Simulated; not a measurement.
# Ta5Ru: a closer look at a trial structure

This session takes a relaxed cell of Ta5Ru and sets out to see whether it has a gap, which orbitals make up the states near it and how charge is shared, tighten the relaxation and compute its phonons.

Program: an electronic-structure code. Level of theory: DFT PBE, scalar-relativistic, plane waves, PAW. These are calculated values, not measurements.

1 further run of the same task is left out (it didn't finish).

## Step 1: Starting point

The structure is tetragonal, space group P4/mmm (No. 123). Conventional cell: a = 3.240 Å, b = 3.240 Å, c = 9.972 Å, α = 90.00°, β = 90.00°, γ = 90.00°. Ta (site symmetry 4mm) has 13 Ta at 2.85 to 3.39 Å and 1 Ru at 3.29 Å as nearest neighbours. Ta (site symmetry 4mm) has 4 Ru at 2.78 Å and 9 Ta at 2.86 to 3.24 Å as nearest neighbours. Ta (site symmetry 4/mmm) is surrounded by 12 Ta at 2.85 to 3.24 Å. Ru (site symmetry 4/mmm) is surrounded by 8 Ta at 2.78 Å.

As a file:

```cif
data_structure
_symmetry_space_group_name_H-M 'P 1'
_symmetry_Int_Tables_number 1
_cell_length_a 3.2397
_cell_length_b 3.2397
_cell_length_c 9.9719
_cell_angle_alpha 90.000
_cell_angle_beta 90.000
_cell_angle_gamma 90.000
_cell_volume 104.66
loop_
_atom_site_label
_atom_site_type_symbol
_atom_site_fract_x
_atom_site_fract_y
_atom_site_fract_z
_atom_site_occupancy
Ta1 Ta 0.00000 0.00000 0.16987 1
Ta2 Ta 0.50000 0.50000 0.34131 1
Ta3 Ta 0.50000 0.50000 0.65869 1
Ta4 Ta 0.00000 0.00000 0.83013 1
Ta5 Ta 0.50000 0.50000 0.00000 1
Ru1 Ru 0.00000 0.00000 0.50000 1
```

The cell was relaxed beforehand at this level, from a generated guess; it is a trial structure. At a tolerance of 0.05 Å it has space group P4/mmm (No. 123); it has 17.44 Å³/atom, an uncorrected energy of -0.19 eV/atom over the elements.

## Step 2: Electronic structure at the relaxed geometry

input.yaml

```yaml
crystal:
  lattice:
    - [3.239655583, 0.0, 0.0]
    - [0.0, 3.239655583, 0.0]
    - [0.0, 0.0, 9.9719361507]
  atoms:
    - { symbol: Ta, position: [0.0, 0.0, 0.1698725153] }
    - { symbol: Ta, position: [0.5, 0.5, 0.3413101244] }
    - { symbol: Ta, position: [0.5, 0.5, 0.6586898756] }
    - { symbol: Ta, position: [0.0, 0.0, 0.8301274847] }
    - { symbol: Ta, position: [0.5, 0.5, 0.0] }
    - { symbol: Ru, position: [0.0, 0.0, 0.5] }
basis:
  ecutwfc: 420
kpoints:
  mp_grid: { grid: [12, 12, 4] }
  band_path:
    path:
      - [[0.0, 0.0, 0.0], [0.0, 0.5, 0.0], [0.5, 0.5, 0.0], [0.0, 0.0, 0.0], [0.0, 0.0, 0.5], [0.0, 0.5, 0.5], [0.5, 0.5, 0.5], [0.0, 0.0, 0.5]]
      - [[0.0, 0.5, 0.0], [0.0, 0.5, 0.5]]
      - [[0.5, 0.5, 0.0], [0.5, 0.5, 0.5]]
    npoints: 14
hamiltonian:
  xc: pbe
scf:
  occupations: { method: gaussian, width: 0.1 }
  n_extra_bands: 15
output:
  forces: true
  stress: true
  eigenvalues: true
  populations: true
  dos: { projected: true, de: 0.02, nscf_kmesh: { grid: [15, 15, 5] } }
  bader: true
  write_density: true
  write_potential: true
  elf: true
  volumetric_format: npy
```

Run with:

```
dft run input.yaml --threads 1 --pin off --max-ram 2560MiB --backend cpu --events-out ev --progress --plain --runs-dir out
```

Output:

```text
Warning: RAYON_NUM_THREADS=1 ignored (pool sized by the plan → 1); use --threads N
scf.n_extra_bands = 15 over 41 filled bands (N_el = 81.0): the run solves 56 bands
Engine: dft, x86_64-unknown-linux-gnu
Pseudopotentials: kind: paw
Pseudopotential: Ta, paw, valence charge 13, recommended cutoff 420 eV (normal), Ta.paw
Pseudopotential: Ru, paw, valence charge 16, recommended cutoff 420 eV (normal), Ru.paw
Functional definition: PBE
  parameter kappa = 0.804
  parameter beta = 0.06672455060314922
  exchange = pbe_x(kappa = kappa, mu = beta*pi^2/3)
  correlation = pbe_c(beta = beta)
Crystal: 6 atoms, lattice volume = 104.659 Å³
Basis set: ecut = 420 eV, 2073 PW (Γ), exchange–correlation on 48×48×144 points (8 copies of the dense FFT grid, shifted against one another)
Bands: 56, of which v1, the nominal top of the filled ones, is band 41 counted from 1 (40 counted from 0)
Symmetry: 16 space group operations
Space group: P4/mmm (ITA 123), of the structure as read, at distance tolerance 4.7e-5 Å
k-points: 84 of 576
Non-local potential: Ta, projectors of the file, l = 0: 3, l = 1: 2, l = 2: 2, l = 3: 1
Non-local potential: Ru, projectors of the file, l = 0: 3, l = 1: 2, l = 2: 2, l = 3: 1
PAW form: soft (Blöchl's): semilocal exchange-correlation on the pseudo side does not see the compensation charge
PAW one-centre angular grid: Ta, 590 points (default); XC on 64 Gauss nodes
PAW one-centre angular grid: Ru, 590 points (default); XC on 64 Gauss nodes
Initial density: superposition of atomic densities (neutral atoms: chi_scale 0, normalization atom), corrected by the library's trained network
Initial wavefunctions: pseudopotential atomic-orbital guess
Functional: x = pbe(κ = 0.804, μ = 0.2195149727645171), c = pbe(β = 0.06672455060314922)
SCF iter   1: F=—  HF=-55541.130549 eV  |F-HF|=—  |Δ(HF+E_count)|=         —  Δρ=1.18e-2  dr2=1.32e0  ethr=1.77e-3  ⟨swp⟩=5.0  Hψ=15799  notcnv=0  defer=109
preconditioner: auto → Kerker (q_TF=auto, 2.614 Å⁻¹)  [metal: Δε(μ)=0.023 eV  Ē_g=5.630 eV  σ=0.100 eV  W_gap=0.13  n_scr=28 (ndim 8)  ℏωp=20.9 eV  f_vac=0.000  D(μ)=4.65/eV (n_scr^D=48)]
SCF iter   2: F=—  HF=-55541.088681 eV  |F-HF|=—  |Δ(HF+E_count)|=   4.19e-2  Δρ=6.37e-3  dr2=4.76e-1  ethr=1.63e-3  ⟨swp⟩=1.0  Hψ=5460  notcnv=0  defer=118
SCF iter   3: F=—  HF=-55541.064944 eV  |F-HF|=—  |Δ(HF+E_count)|=   2.37e-2  Δρ=8.96e-4  dr2=2.52e-3  ethr=5.87e-4  ⟨swp⟩=1.6  Hψ=4144  notcnv=0  defer=150
SCF iter   4: F=—  HF=-55541.064756 eV  |F-HF|=—  |Δ(HF+E_count)|=   1.88e-4  Δρ=1.85e-4  dr2=1.67e-4  ethr=3.12e-6  ⟨swp⟩=2.1  Hψ=5389  notcnv=0  defer=150
SCF iter   5: F=—  HF=-55541.064745 eV  |F-HF|=—  |Δ(HF+E_count)|=   1.10e-5  Δρ=4.38e-5  dr2=4.74e-6  ethr=2.06e-7  ⟨swp⟩=1.2  Hψ=4057  notcnv=0  defer=150
SCF iter   6: F=—  HF=-55541.064741 eV  |F-HF|=—  |Δ(HF+E_count)|=   3.56e-6  Δρ=1.02e-5  dr2=1.34e-7  ethr=5.85e-9  ⟨swp⟩=2.0  Hψ=7133  notcnv=0  defer=246
SCF iter   7: F=-55541.064741 eV  HF=-55541.064741 eV  |F-HF|=1.39e-8  |Δ(HF+E_count)|=   1.96e-8  Δρ=2.50e-6  dr2=1.68e-8  ethr=1.23e-10  ⟨swp⟩=12.9  Hψ=29106  notcnv=0
SCF 1 converged in 7 iterations: F = -55541.064741 eV  dr2 = 1.68e-8
NSCF: frozen V_eff on 129 k-points
NSCF: frozen V_eff on 108 k-points
SCF converged after 7 iterations
Free energy (F): -55541.064741 eV
Harris-Foulkes:  -55541.064741 eV  (|F-HF|=1.39e-8)
Internal energy: -55541.040536 eV  (E = F + TS)
E sigma→0 (E₀):  -55541.052638 eV
Entropy (-TS):   -0.024205 eV (-4.034 meV/atom)
Fermi energy:    19.275097 eV
--- Per-component energies (eV) ---
  E_band       = -613.811976
  E_kinetic    = 2342.072990
  E_local      = -4373.744191  (includes V_loc(G=0)·N_el)
  E_nonlocal   = 416.012400
  E_hartree    = 1523.775653
  E_xc         = -1282.730973
  E_vxc        = -1259.242865  (∫ρ·V_xc dr)
  E_paw        = -45443.756586  (= ΣΔE_a)
  E_vpaw       = -786.466097  (= ΣTr[D̂ρ^β])
  E_aug_tail   = 0.000522  (compensation charges beyond the density's cutoff)
  E_ewald      = -8722.670351
  E_smearing   = -0.024205  (= −TS)
  E_closure    = 0.000000  (closes the sum)
  Σ components = -55541.064741   (vs F -55541.064741, Δ=0.00e0)
--- Forces (eV/Å), atoms counted from 1 ---
  atom   1  Ta     0.00000000     0.00000000    -0.00306850
  atom   2  Ta     0.00000000     0.00000000     0.00047732
  atom   3  Ta     0.00000000     0.00000000    -0.00047732
  atom   4  Ta     0.00000000     0.00000000     0.00306850
  atom   5  Ta     0.00000000     0.00000000     0.00000000
  atom   6  Ru    -0.00000000     0.00000000     0.00000000
  max |Σ_I F_I| component: 4.34e-19 eV/Å
--- Stress (GPa, compression-positive) ---
       -0.002638       0.000000       0.000000
        0.000000      -0.002638       0.000000
        0.000000       0.000000       0.010738
  P = ⅓ Tr σ = 0.0018 GPa (0.018 kbar)
--- Band table (eV; the first three rows and the last of 84) ---
  k-point 0: bands = ["-53.5468", "-48.4814", "-48.4759", "-47.7980", "-47.7631", "-47.5933", "-23.5265", "-23.5244", "-23.5244", "-15.1639", "-15.0077", "-14.9303", "-14.9303", "-14.9200", "-14.9200", "-14.5735", "-14.3812", "-14.3812", "-14.3556", "-14.1470", "-14.1470", "-13.9231", "-13.8205", "-13.8205", "11.1854", "13.2048", "13.4250", "14.5877", "14.6707", "15.9308", "15.9581", "16.1290", "16.4785", "17.3947", "17.3947", "17.6542", "19.1479", "19.6072", "19.6072", "19.8311", "19.8311", "19.8408", "20.7444", "20.9297", "21.1745", "21.2946", "21.2946", "21.7400", "21.7400", "22.2813", "22.9477", "23.3504", "23.8549", "23.8596", "23.9006", "24.1361"]
  k-point 1: bands = ["-53.5468", "-48.4814", "-48.4759", "-47.7980", "-47.7631", "-47.5933", "-23.5265", "-23.5244", "-23.5244", "-15.1615", "-15.0104", "-14.9291", "-14.9291", "-14.9212", "-14.9212", "-14.5801", "-14.3810", "-14.3810", "-14.3452", "-14.1472", "-14.1472", "-13.9266", "-13.8204", "-13.8204", "11.3334", "12.4462", "14.2564", "14.6106", "14.7405", "15.7561", "15.8120", "15.8469", "16.9306", "17.3955", "17.3955", "17.6550", "18.5501", "19.5948", "19.5948", "19.9403", "19.9403", "20.3980", "20.6332", "20.7844", "20.7844", "20.8734", "21.4005", "22.1181", "22.4247", "22.4247", "22.6597", "23.3198", "23.8339", "23.8695", "24.0989", "24.6515"]
  k-point 2: bands = ["-53.5468", "-48.4814", "-48.4760", "-47.7979", "-47.7631", "-47.5933", "-23.5265", "-23.5244", "-23.5244", "-15.1591", "-15.0132", "-14.9274", "-14.9274", "-14.9230", "-14.9230", "-14.5862", "-14.3808", "-14.3808", "-14.3352", "-14.1474", "-14.1474", "-13.9302", "-13.8204", "-13.8204", "11.7301", "11.8045", "14.6360", "14.7693", "15.0325", "15.3436", "15.6331", "15.6922", "17.3962", "17.3962", "17.4608", "17.6558", "17.9350", "19.5862", "19.5862", "20.1638", "20.1638", "20.3757", "20.3757", "20.5612", "20.8225", "20.8340", "21.6512", "21.8853", "22.3607", "23.1666", "23.1666", "23.4868", "23.6256", "23.8390", "23.9152", "23.9152"]
  k-point 83: bands = ["-53.5359", "-48.4593", "-48.4525", "-47.7492", "-47.7464", "-47.6056", "-23.6038", "-23.6038", "-23.5095", "-15.2186", "-15.2186", "-15.1886", "-15.1886", "-15.0538", "-14.8916", "-14.6790", "-14.6790", "-14.3735", "-14.3246", "-14.3246", "-14.2901", "-14.1972", "-13.9046", "-13.9046", "14.4661", "14.8681", "15.2808", "15.3671", "15.9993", "15.9993", "17.0113", "17.0113", "17.2337", "17.5065", "17.6194", "17.6194", "17.6966", "17.6966", "19.1881", "19.5762", "19.8141", "19.8141", "20.1111", "20.1111", "22.1916", "23.7085", "23.8038", "23.9045", "23.9113", "24.0101", "24.0435", "24.4927", "24.5593", "24.6478", "25.9240", "25.9240"]
--- Löwdin populations: 6 sites ---
  site symbol       q [e]
     0     Ta     12.9208
     1     Ta     12.7684
     2     Ta     12.7684
     3     Ta     12.9208
     4     Ta     12.9426
     5     Ru     16.0950
  spilling = 0.007208 (of n_electrons = 81.000000)
--- Bader charges: 6 sites ---
  site symbol  charge [e]  shift [e]
     0     Ta      0.0444     0.0000
     1     Ta      0.5129     0.0003
     2     Ta      0.5129     0.0003
     3     Ta      0.0444     0.0000
     4     Ta      0.0265     0.0000
     5     Ru     -1.1411     0.0005
  estimated error of the sums over rays = 8.2e-4 e
```

Wall time 2.6 min (1 thread of Intel Xeon Platinum 8259CL at 2.50GHz (Skylake/Cascade Lake), shared host); peak memory 0.76 GiB.

Site by site:

```
atom  Löwdin electrons  Bader charge (e)  Bader volume (Å³)
 Ta1             12.92             +0.04               17.6
 Ta2             12.77             +0.51               16.4
 Ta3             12.77             +0.51               16.4
 Ta4             12.92             +0.04               17.6
 Ta5             12.94             +0.03               17.6
 Ru6             16.10             -1.14               19.1
```

The Löwdin counts miss 0.58 of the 81 electrons, which the atomic orbitals do not span, so they are no charges.

bands.tsv at the labelled points (eV, zero at the Fermi level; the bands nearest the Fermi level):

| point | band 36 | band 37 | band 38 | band 39 | band 40 | band 41 | band 42 | band 43 |
| --- | --- | --- | --- | --- | --- | --- | --- | --- |
| Γ | -1.62 | -0.13 | 0.33 | 0.33 | 0.56 | 0.56 | 0.57 | 1.47 |
| X | -1.04 | -0.61 | -0.40 | -0.08 | -0.04 | 0.29 | 0.48 | 0.66 |
| M | -1.97 | -0.66 | -0.66 | -0.63 | -0.63 | -0.09 | 0.37 | 1.50 |
| Γ | -1.62 | -0.13 | 0.33 | 0.33 | 0.56 | 0.56 | 0.57 | 1.47 |
| Z | -1.62 | -1.34 | 0.31 | 0.31 | 0.89 | 0.89 | 1.10 | 1.10 |
| R | -1.06 | -0.77 | -0.54 | -0.24 | 0.03 | 0.27 | 0.39 | 1.19 |
| A | -1.66 | -1.58 | -1.58 | -0.09 | 0.30 | 0.54 | 0.54 | 0.84 |
| Z | -1.62 | -1.34 | 0.31 | 0.31 | 0.89 | 0.89 | 1.10 | 1.10 |
| X | -1.04 | -0.61 | -0.40 | -0.08 | -0.04 | 0.29 | 0.48 | 0.66 |
| R | -1.06 | -0.77 | -0.54 | -0.24 | 0.03 | 0.27 | 0.39 | 1.19 |
| M | -1.97 | -0.66 | -0.66 | -0.63 | -0.63 | -0.09 | 0.37 | 1.50 |
| A | -1.66 | -1.58 | -1.58 | -0.09 | 0.30 | 0.54 | 0.54 | 0.84 |

States per cell in windows of 1 eV, from dos.tsv and pdos.tsv (zero at the Fermi level):

```
from  to  total  Ta 6s  Ta 5d  Ru 4d
  -8  -7   0.28   0.21   0.00   0.00
  -7  -6   0.62   0.45   0.03   0.01
  -6  -5   1.29   0.74   0.22   0.12
  -5  -4   4.52   1.05   1.87   1.32
  -4  -3   5.85   0.62   3.22   1.75
  -3  -2   6.20   0.24   3.36   2.45
  -2  -1   7.44   0.28   5.73   1.12
  -1   0   6.83   0.40   5.38   0.55
   0   1   4.33   0.18   3.01   0.75
   1   2   5.36   0.16   3.89   0.95
   2   3   4.58   0.10   3.94   0.37
   3   4   4.91   0.10   4.46   0.20
```

The solved bands begin to run out at 4.6 eV, so nothing above is shown.

A further 48 or so states lie below the table's range.

Density in a lattice plane of the grid's cell (edges 3.24 and 9.97 Å, at 0.000 of the third edge), which holds Ta and Ru.

Values in e/Å³, 12 rows by 6 columns:
```
 1.20  0.61  0.28  0.25  0.28  0.61
 3.32  3.71  0.46  0.23  0.46  3.71
 1.70  0.81  0.30  0.26  0.30  0.81
 0.22  0.23  0.23  0.23  0.23  0.23
 1.55  0.75  0.29  0.22  0.29  0.75
10.09  5.46  0.50  0.23  0.50  5.46
 1.55  0.75  0.29  0.22  0.29  0.75
 0.22  0.23  0.23  0.23  0.23  0.23
 1.70  0.81  0.30  0.26  0.30  0.81
 3.32  3.71  0.46  0.23  0.46  3.71
 1.20  0.61  0.28  0.25  0.28  0.61
 0.22  0.23  0.23  0.23  0.23  0.23
```
Columns run along the first of these edges and rows up along the second, over one cell in 6 and 12 even steps from the bottom left corner. Atoms in the plane (fractional): Ta at (0.00, 0.17), Ta at (0.00, 0.83), Ru at (0.00, 0.50).

ELF in the same plane.

Ten even steps from ' ' (0.14) to '@' (0.68):
```
  ..==******==..
@@##..==##==..##
  %%**  ==  **%%
--@@++..++..++@@
**==..++%%++..==
  ..++######++..
==++**++==++**++
  ..--======--..
%%%%--::==::--%%
  %%==..==..==%%
%%%%--::==::--%%
  ..--======--..
==++**++==++**++
  ..++######++..
**==..++%%++..==
--@@++..++..++@@
  %%**  ==  **%%
@@##..==##==..##
  ..==******==..
++**##++==++##**
```
Columns run along the first of these edges and rows up along the second, over one cell in 8 and 20 even steps from the bottom left corner. Atoms in the plane (fractional): Ta at (0.00, 0.17), Ta at (0.00, 0.83), Ru at (0.00, 0.50).

Both are smooth fields of the valence electrons: close to the nuclei they are not physical.

The highest ELF values outside the cores: 0.65 between the atoms, 1.8 Å from Ta.

(Part 1 of 3 ends here.)
